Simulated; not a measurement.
# Ag2O3: Cd on a Ag site

Aim: put Cd on a Ag site into a supercell of Ag2O3, relax it, and see where its spin, its levels and any extra charge sit.

Program: an electronic-structure code. Level of theory: DFT PBE, scalar-relativistic, plane waves, PAW. These are calculated values, not measurements.

### 1 Starting point

It takes space group Pn-3m (No. 224, cubic). The conventional cell has a = 4.904 Å, b = 4.904 Å, c = 4.904 Å, α = 90.00°, β = 90.00°, γ = 90.00°. Ag (site symmetry -3m) is surrounded by 6 O at 2.12 Å. O (site symmetry -42m) has 4 Ag at 2.12 Å as nearest neighbours.

As a file:

```cif
data_structure
_symmetry_space_group_name_H-M 'P 1'
_symmetry_Int_Tables_number 1
_cell_length_a 8.4940
_cell_length_b 8.4940
_cell_length_c 8.4940
_cell_angle_alpha 109.471
_cell_angle_beta 109.471
_cell_angle_gamma 109.471
_cell_volume 471.75
loop_
_atom_site_label
_atom_site_type_symbol
_atom_site_fract_x
_atom_site_fract_y
_atom_site_fract_z
_atom_site_occupancy
Ag1 Ag 0.25000 0.25000 0.25000 1
Ag2 Ag 0.75000 0.75000 0.25000 1
Ag3 Ag 0.75000 0.25000 0.75000 1
Ag4 Ag 0.25000 0.75000 0.75000 1
Ag5 Ag 0.75000 0.50000 0.50000 1
Ag6 Ag 0.25000 0.00000 0.50000 1
Ag7 Ag 0.25000 0.50000 0.00000 1
Ag8 Ag 0.75000 0.00000 0.00000 1
Ag9 Ag 0.50000 0.50000 0.75000 1
Ag10 Ag 0.00000 0.00000 0.75000 1
Ag11 Ag 0.00000 0.50000 0.25000 1
Ag12 Ag 0.50000 0.00000 0.25000 1
Ag13 Ag 0.50000 0.75000 0.50000 1
Ag14 Ag 0.00000 0.25000 0.50000 1
Ag15 Ag 0.00000 0.75000 0.00000 1
Ag16 Ag 0.50000 0.25000 0.00000 1
O1 O 0.00000 0.25000 0.25000 1
O2 O 0.50000 0.75000 0.25000 1
O3 O 0.50000 0.25000 0.75000 1
O4 O 0.00000 0.75000 0.75000 1
O5 O 0.25000 0.50000 0.25000 1
O6 O 0.75000 0.00000 0.25000 1
O7 O 0.75000 0.50000 0.75000 1
O8 O 0.25000 0.00000 0.75000 1
O9 O 0.25000 0.00000 0.25000 1
O10 O 0.75000 0.50000 0.25000 1
O11 O 0.75000 0.00000 0.75000 1
O12 O 0.25000 0.50000 0.75000 1
O13 O 0.25000 0.25000 0.50000 1
O14 O 0.75000 0.75000 0.50000 1
O15 O 0.75000 0.25000 0.00000 1
O16 O 0.25000 0.75000 0.00000 1
O17 O 0.50000 0.25000 0.25000 1
O18 O 0.00000 0.75000 0.25000 1
O19 O 0.00000 0.25000 0.75000 1
O20 O 0.50000 0.75000 0.75000 1
O21 O 0.25000 0.25000 0.00000 1
O22 O 0.75000 0.75000 0.00000 1
O23 O 0.75000 0.25000 0.50000 1
O24 O 0.25000 0.75000 0.50000 1
```

The runs take a perfect supercell of 40 atoms; the defect goes to fractional position (0.250, 0.250, 0.250).

### 2 The perfect supercell

The input, input.yaml:

```yaml
crystal:
  lattice:
    - [-4.904, 4.904, 4.904]
    - [4.904, -4.904, 4.904]
    - [4.904, 4.904, -4.904]
  atoms:
    - { symbol: Ag, position: [0.25, 0.25, 0.25] }
    - { symbol: Ag, position: [0.75, 0.75, 0.25] }
    - { symbol: Ag, position: [0.75, 0.25, 0.75] }
    - { symbol: Ag, position: [0.25, 0.75, 0.75] }
    - { symbol: Ag, position: [0.75, 0.5, 0.5] }
    - { symbol: Ag, position: [0.25, 0.0, 0.5] }
    - { symbol: Ag, position: [0.25, 0.5, 0.0] }
    - { symbol: Ag, position: [0.75, 0.0, 0.0] }
    - { symbol: Ag, position: [0.5, 0.5, 0.75] }
    - { symbol: Ag, position: [0.0, 0.0, 0.75] }
    - { symbol: Ag, position: [0.0, 0.5, 0.25] }
    - { symbol: Ag, position: [0.5, 0.0, 0.25] }
    - { symbol: Ag, position: [0.5, 0.75, 0.5] }
    - { symbol: Ag, position: [0.0, 0.25, 0.5] }
    - { symbol: Ag, position: [0.0, 0.75, 0.0] }
    - { symbol: Ag, position: [0.5, 0.25, 0.0] }
    - { symbol: O, position: [0.0, 0.25, 0.25] }
    - { symbol: O, position: [0.5, 0.75, 0.25] }
    - { symbol: O, position: [0.5, 0.25, 0.75] }
    - { symbol: O, position: [0.0, 0.75, 0.75] }
    - { symbol: O, position: [0.25, 0.5, 0.25] }
    - { symbol: O, position: [0.75, 0.0, 0.25] }
    - { symbol: O, position: [0.75, 0.5, 0.75] }
    - { symbol: O, position: [0.25, 0.0, 0.75] }
    - { symbol: O, position: [0.25, 0.0, 0.25] }
    - { symbol: O, position: [0.75, 0.5, 0.25] }
    - { symbol: O, position: [0.75, 0.0, 0.75] }
    - { symbol: O, position: [0.25, 0.5, 0.75] }
    - { symbol: O, position: [0.25, 0.25, 0.5] }
    - { symbol: O, position: [0.75, 0.75, 0.5] }
    - { symbol: O, position: [0.75, 0.25, 0.0] }
    - { symbol: O, position: [0.25, 0.75, 0.0] }
    - { symbol: O, position: [0.5, 0.25, 0.25] }
    - { symbol: O, position: [0.0, 0.75, 0.25] }
    - { symbol: O, position: [0.0, 0.25, 0.75] }
    - { symbol: O, position: [0.5, 0.75, 0.75] }
    - { symbol: O, position: [0.25, 0.25, 0.0] }
    - { symbol: O, position: [0.75, 0.75, 0.0] }
    - { symbol: O, position: [0.75, 0.25, 0.5] }
    - { symbol: O, position: [0.25, 0.75, 0.5] }
basis:
  ecutwfc: 420
  fft_grid_basis: typed
kpoints:
  mp_grid: { grid: [2, 2, 2] }
hamiltonian:
  xc: pbe
scf:
  occupations: { method: gaussian, width: 0.05 }
output:
  forces: true
  stress: false
  eigenvalues: true
  bader: false
  write_density: true
  volumetric_format: npy
```

Launch:

```bash
$ dft run input.yaml --threads 4 --pin off --max-ram 10240MiB --backend cpu --events-out ev --progress --plain --runs-dir out
```

The program printed, shortened:

```text
Warning: RAYON_NUM_THREADS=4 ignored (pool sized by the plan → 4); use --threads N
[...]
Pseudopotentials: kind: paw
Pseudopotential: Ag, paw, valence charge 19, recommended cutoff 420 eV (normal), Ag.paw
Pseudopotential: O, paw, valence charge 6, recommended cutoff 420 eV (normal), O.paw
Functional definition: PBE
[...]
Crystal: 40 atoms, lattice volume = 471.749 Å³
Basis set: ecut = 420 eV, 9213 PW (Γ), exchange–correlation on 120×120×120 points (8 copies of the dense FFT grid, shifted against one another)
Bands: 269, of which v1, the nominal top of the filled ones, is band 224 counted from 1 (223 counted from 0)
Symmetry: 192 space group operations
[...]
SCF converged after 8 iterations
Free energy (F): -134996.083357 eV
[...]
E sigma→0 (E₀):  -134996.036219 eV
Entropy (-TS):   -0.094275 eV (-2.357 meV/atom)
Fermi energy:    12.384805 eV
[...]
--- Forces (eV/Å), atoms counted from 1 ---
  atom   1  Ag    -0.00000000     0.00000000     0.00000000
  atom   2  Ag    -0.00000000    -0.00000000     0.00000000
  atom   3  Ag    -0.00000000    -0.00000000     0.00000000
  atom   4  Ag    -0.00000000    -0.00000000     0.00000000
  atom   5  Ag    -0.00000000    -0.00000000    -0.00000000
  atom   6  Ag    -0.00000000     0.00000000     0.00000000
  atom   7  Ag    -0.00000000     0.00000000    -0.00000000
  atom   8  Ag    -0.00000000     0.00000000    -0.00000000
[...]
--- Band table (eV) ---
[...]
```

Wall time 7.1 s (4 threads of Arm Neoverse V1, shared host); peak memory 1.8 GiB.

### 3 Relaxing the defect cell

Atoms within 3.2 Å of the site are nudged at random by about 0.03 Å and given small starting moments, so that symmetry and spin can break.

input.yaml, as its differences from that of step 2:

```diff
@@ -6,3 +6,3 @@
   atoms:
-    - { symbol: Ag, position: [0.25, 0.25, 0.25] }
+    - { symbol: Cd, position: [0.2463670554, 0.2428913358, 0.2439065251], spin: 0.5 }
     - { symbol: Ag, position: [0.75, 0.75, 0.25] }
@@ -22,3 +22,3 @@
     - { symbol: Ag, position: [0.5, 0.25, 0.0] }
-    - { symbol: O, position: [0.0, 0.25, 0.25] }
+    - { symbol: O, position: [0.0014898241, 0.2508753335, 0.2526991719], spin: 0.5 }
     - { symbol: O, position: [0.5, 0.75, 0.25] }
@@ -26,3 +26,3 @@
     - { symbol: O, position: [0.0, 0.75, 0.75] }
-    - { symbol: O, position: [0.25, 0.5, 0.25] }
+    - { symbol: O, position: [0.2483798898, 0.4969402682, 0.245621124], spin: 0.5 }
     - { symbol: O, position: [0.75, 0.0, 0.25] }
@@ -30,3 +30,3 @@
     - { symbol: O, position: [0.25, 0.0, 0.75] }
-    - { symbol: O, position: [0.25, 0.0, 0.25] }
+    - { symbol: O, position: [0.2561214785, -0.0009042816, 0.2466464841], spin: 0.5 }
     - { symbol: O, position: [0.75, 0.5, 0.25] }
@@ -34,3 +34,3 @@
     - { symbol: O, position: [0.25, 0.5, 0.75] }
-    - { symbol: O, position: [0.25, 0.25, 0.5] }
+    - { symbol: O, position: [0.2474353363, 0.2452424165, 0.499456059], spin: 0.5 }
     - { symbol: O, position: [0.75, 0.75, 0.5] }
@@ -38,3 +38,3 @@
     - { symbol: O, position: [0.25, 0.75, 0.0] }
-    - { symbol: O, position: [0.5, 0.25, 0.25] }
+    - { symbol: O, position: [0.4971390911, 0.2487462611, 0.2475934964], spin: 0.5 }
     - { symbol: O, position: [0.0, 0.75, 0.25] }
@@ -42,3 +42,3 @@
     - { symbol: O, position: [0.5, 0.75, 0.75] }
-    - { symbol: O, position: [0.25, 0.25, 0.0] }
+    - { symbol: O, position: [0.2466594803, 0.2466057008, -0.0062653852], spin: 0.5 }
     - { symbol: O, position: [0.75, 0.75, 0.0] }
@@ -46,2 +46,4 @@
     - { symbol: O, position: [0.25, 0.75, 0.5] }
+magnetization:
+  spin_polarized: true
 basis:
@@ -58,5 +60,10 @@
   stress: false
-  eigenvalues: true
+  eigenvalues: false
   bader: false
-  write_density: true
+  write_density: false
   volumetric_format: npy
+  populations: true
+relax:
+  adjacent_minimum: "off"
+  max_steps: 30
+  f_tol: 0.05
```

Launch:

```bash
$ dft run input.yaml --threads 4 --pin off --max-ram 10240MiB --backend cpu --events-out ev --progress --plain --runs-dir out
```

The program printed:

```text
settings of this run that can trade accuracy for cost: output.eigenvalues: false. Do not mix this run's numbers with those of runs without the same settings; the input reference describes each key
Warning: RAYON_NUM_THREADS=4 ignored (pool sized by the plan → 4); use --threads N
Engine: dft, aarch64-unknown-linux-gnu
[... 1 set-up line as earlier in the session ...]
Pseudopotential: Cd, paw, valence charge 20, recommended cutoff 420 eV (normal), Cd.paw
[... 3 set-up lines as earlier in the session ...]
  parameter kappa = 0.804
  parameter beta = 0.06672455060314922
  exchange = pbe_x(kappa = kappa, mu = beta*pi^2/3)
  correlation = pbe_c(beta = beta)
Crystal: 40 atoms, lattice volume = 471.749 Å³
Basis set: ecut = 420 eV, 9213 PW (Γ), exchange–correlation on 120×120×120 points (8 copies of the dense FFT grid, shifted against one another)
Bands: 272, of which v1, the nominal top of the filled ones, is band 225 counted from 1 (224 counted from 0)
Symmetry: 1 space group operations
Space group: P1 (ITA 1), of the structure as read, at distance tolerance 7.8e-5 Å
Magnetic group: BNS 1.1 (UNI 1), of the structure as read, at distance tolerance 7.8e-5 Å
k-points: 8
Non-local potential: Cd, projectors of the file, l = 0: 3, l = 1: 2, l = 2: 2, l = 3: 1
Non-local potential: Ag, projectors of the file, l = 0: 3, l = 1: 2, l = 2: 2, l = 3: 1
Non-local potential: O, projectors of the file, l = 0: 2, l = 1: 2, l = 2: 1
PAW form: soft (Blöchl's): semilocal exchange-correlation on the pseudo side does not see the compensation charge
PAW one-centre angular grid: Cd, 590 points (default); XC on 64 Gauss nodes
PAW one-centre angular grid: Ag, 590 points (default); XC on 64 Gauss nodes
PAW one-centre angular grid: O, 110 points (default); XC on 64 Gauss nodes
Initial density: superposition of atomic densities (chi_scale 0.1, normalization cell, long waves kept (reshape's long-wave potential 0.14 eV rms))
Starting moments: Σ|m| = 3.5 μB on 7 of 40 sites
Initial wavefunctions: pseudopotential atomic-orbital guess
Functional: x = pbe(κ = 0.804, μ = 0.2195149727645171), c = pbe(β = 0.06672455060314922)
SCF iter   1: F=—  HF=-135663.454502 eV  |F-HF|=—  |Δ(HF+E_count)|=         —  Δρ=3.98e-2 (↑2.83e-2 ↓3.98e-2)  dr2=2.15e1  dr2_m=6.87e-1  M=1.962 μB ∫|m|=2.197 μB  β_m=0.30  ethr=3.10e-3  ⟨swp⟩=5.0  Hψ=13723  notcnv=0  defer=138
preconditioner: auto → Kerker (q_TF=auto, 2.706 Å⁻¹)  [metal: Δε(μ)=0.005 eV  Ē_g=11.972 eV  σ=0.050 eV  W_gap=0.05  n_scr=140 (ndim 8)  ℏωp=30.6 eV  f_vac=0.043  D(μ)=25.66/eV (n_scr^D=224)]
spin=Collinear: Kerker preconditioning applied to the charge; magnetization (m = ρ↑ − ρ↓) channel mixes plain (no charge-response kernel on spin).
SCF iter   2: F=—  HF=-135661.656647 eV  |F-HF|=—  |Δ(HF+E_count)|=    1.80e0  Δρ=2.25e-2 (↑1.87e-2 ↓2.25e-2)  dr2=5.45e0  dr2_m=3.50e-1  M=1.904 μB ∫|m|=2.109 μB  β_m=0.30  ethr=3.10e-3  ⟨swp⟩=2.0  Hψ=7414  notcnv=0  defer=534
SCF iter   3: F=—  HF=-135661.351447 eV  |F-HF|=—  |Δ(HF+E_count)|=   3.05e-1  Δρ=1.50e-2 (↑1.18e-2 ↓1.50e-2)  dr2=3.20e0  dr2_m=2.20e-1  M=1.665 μB ∫|m|=1.888 μB  β_m=0.30  ethr=1.21e-3  ⟨swp⟩=2.1  Hψ=7374  notcnv=0  defer=537
SCF iter   4: F=—  HF=-135661.185231 eV  |F-HF|=—  |Δ(HF+E_count)|=   1.66e-1  Δρ=7.84e-3 (↑7.84e-3 ↓7.21e-3)  dr2=8.63e-1  dr2_m=1.16e-1  M=1.865 μB ∫|m|=2.040 μB  β_m=0.30  ethr=7.14e-4  ⟨swp⟩=2.1  Hψ=7615  notcnv=0  defer=537
SCF iter   5: F=—  HF=-135661.121012 eV  |F-HF|=—  |Δ(HF+E_count)|=   6.42e-2  Δρ=5.97e-3 (↑5.97e-3 ↓4.77e-3)  dr2=3.39e-1  dr2_m=7.19e-2  M=1.852 μB ∫|m|=2.004 μB  β_m=0.30  ethr=1.92e-4  ⟨swp⟩=2.1  Hψ=5199  notcnv=0  defer=515
SCF iter   6: F=—  HF=-135661.104049 eV  |F-HF|=—  |Δ(HF+E_count)|=   1.70e-2  Δρ=3.85e-3 (↑3.85e-3 ↓3.85e-3)  dr2=1.69e-1  dr2_m=4.78e-2  M=1.879 μB ∫|m|=2.011 μB  β_m=0.30  ethr=7.55e-5  ⟨swp⟩=2.0  Hψ=6871  notcnv=0  defer=515
[... 109 lines left out ...]
    - { symbol: Ag, position: [0.7438015681545325, 0.008183759943617697, -0.008568244994922147] }
    - { symbol: Ag, position: [0.49191519994160915, 0.508143559267965, 0.7551639140153531] }
    - { symbol: Ag, position: [0.007717707521882056, -0.008457029125031712, 0.7431784742601981] }
    - { symbol: Ag, position: [0.0022566923727342647, 0.510525952199087, 0.2480259319121563] }
    - { symbol: Ag, position: [0.49702711497552965, -0.012409123856067378, 0.2512256134628297] }
    - { symbol: Ag, position: [0.5069098123192164, 0.7551764616001022, 0.4908512734837865] }
    - { symbol: Ag, position: [-0.010759892079609798, 0.25095908043907333, 0.49648413809367] }
    - { symbol: Ag, position: [-0.0078696765073627, 0.7439397779018183, 0.008229841709888275] }
    - { symbol: Ag, position: [0.5109525558310779, 0.24878394229274825, 0.002649505073214403] }
    - { symbol: O, position: [-0.024140466827449112, 0.19125035937033985, 0.2475583826710415] }
    - { symbol: O, position: [0.49820283070702437, 0.6271075603353793, 0.23378725464800598] }
    - { symbol: O, position: [0.4980432643184317, 0.13378661959660015, 0.7492568928771042] }
    - { symbol: O, position: [-0.002323654081984282, 0.6817930917177535, 0.7626136986706614] }
    - { symbol: O, position: [0.2508223256467462, 0.5229023646296775, 0.30828568666650263] }
    - { symbol: O, position: [0.7506104497576577, 0.0006267490107515483, 0.3646555446908193] }
    - { symbol: O, position: [0.737465909395474, 0.5022665045357895, 0.8163794177743906] }
    - { symbol: O, position: [0.26605588899496346, 0.001762678959587649, 0.8718490155113154] }
    - { symbol: O, position: [0.2485414265684642, -0.024786938879668326, 0.19091447908146728] }
    - { symbol: O, position: [0.7494592395264179, 0.49931278423238923, 0.1333490507300326] }
    - { symbol: O, position: [0.7615130307341664, -0.0037211230072045146, 0.6812684080167603] }
    - { symbol: O, position: [0.23397919869953837, 0.49829502529766984, 0.6282256718839185] }
    - { symbol: O, position: [0.30853251539574994, 0.2518209741492209, 0.52354365018679] }
    - { symbol: O, position: [0.8186204090894769, 0.7367256032496503, 0.5020378627193764] }
    - { symbol: O, position: [0.8709085639874039, 0.26549132172042705, 0.0005508753986359638] }
    - { symbol: O, position: [0.36609144560911056, 0.7495926099380146, 0.0007232226647063134] }
    - { symbol: O, position: [0.5237832550709655, 0.3091379067340145, 0.25138114135907025] }
    - { symbol: O, position: [0.001518648283618973, 0.8728184476746312, 0.2659564429056443] }
    - { symbol: O, position: [0.0008136707296778622, 0.3630872388846176, 0.7496014128392351] }
    - { symbol: O, position: [0.5024993075756983, 0.8158900187647344, 0.7368753356875382] }
    - { symbol: O, position: [0.19002036170589703, 0.24755374190322932, -0.02405901729954425] }
    - { symbol: O, position: [0.6837326617933126, 0.7626494411791132, -0.0032465964611214093] }
    - { symbol: O, position: [0.6265735465854133, 0.2323656728167667, 0.49727402247010005] }
    - { symbol: O, position: [0.1367484232709955, 0.7494104542411625, 0.49839991009195134] }
--- Löwdin populations: 40 sites ---
  site symbol       q [e]    m [muB]
     0     Cd     18.4648    -0.0000
     1     Ag     17.5046     0.0000
     2     Ag     17.5060     0.0000
     3     Ag     17.5060     0.0000
     4     Ag     17.8380     0.0000
     5     Ag     17.7838     0.0000
     6     Ag     17.7854     0.0000
     7     Ag     17.8343     0.0000
     8     Ag     17.8345     0.0000
     9     Ag     17.8373     0.0000
    10     Ag     17.7849     0.0000
    11     Ag     17.7833     0.0000
    12     Ag     17.8347     0.0000
    13     Ag     17.7843     0.0000
    14     Ag     17.8352     0.0000
    15     Ag     17.7849     0.0000
    16      O      6.8052     0.0000
    17      O      6.7272     0.0000
    18      O      6.7690     0.0000
    19      O      6.7365     0.0000
    20      O      6.8034     0.0000
    21      O      6.7690     0.0000
    22      O      6.7360     0.0000
    23      O      6.7270     0.0000
    24      O      6.8060     0.0000
    25      O      6.7680     0.0000
    26      O      6.7372     0.0000
    27      O      6.7257     0.0000
    28      O      6.8063     0.0000
    29      O      6.7373     0.0000
    30      O      6.7269     0.0000
    31      O      6.7690     0.0000
    32      O      6.8057     0.0000
    33      O      6.7263     0.0000
    34      O      6.7697     0.0000
    35      O      6.7353     0.0000
    36      O      6.8043     0.0000
    37      O      6.7353     0.0000
    38      O      6.7272     0.0000
    39      O      6.7701     0.0000
  spilling = 0.004620 (of n_electrons = 449.000000)
settings of this run that can trade accuracy for cost: output.eigenvalues: false. Do not mix this run's numbers with those of runs without the same settings; the input reference describes each key
```

It took 13 min on 4 threads of Arm Neoverse V1, shared host; peak memory 3.3 GiB.

```csv
step,energy from step 1 (eV),largest force component (eV/Å)
1,0.000,1.217
2,-0.369,0.542
3,-0.584,0.358
4,-0.736,0.221
5,-0.867,0.571
6,-1.043,0.447
7,-1.670,0.505
8,-2.209,0.559
9,-2.861,0.425
10,-3.193,0.389
11,-3.516,0.225
12,-3.722,0.244
13,-3.758,0.235
14,-3.778,0.047
15,-3.778,0.047
```

[end of part 1 of 4]
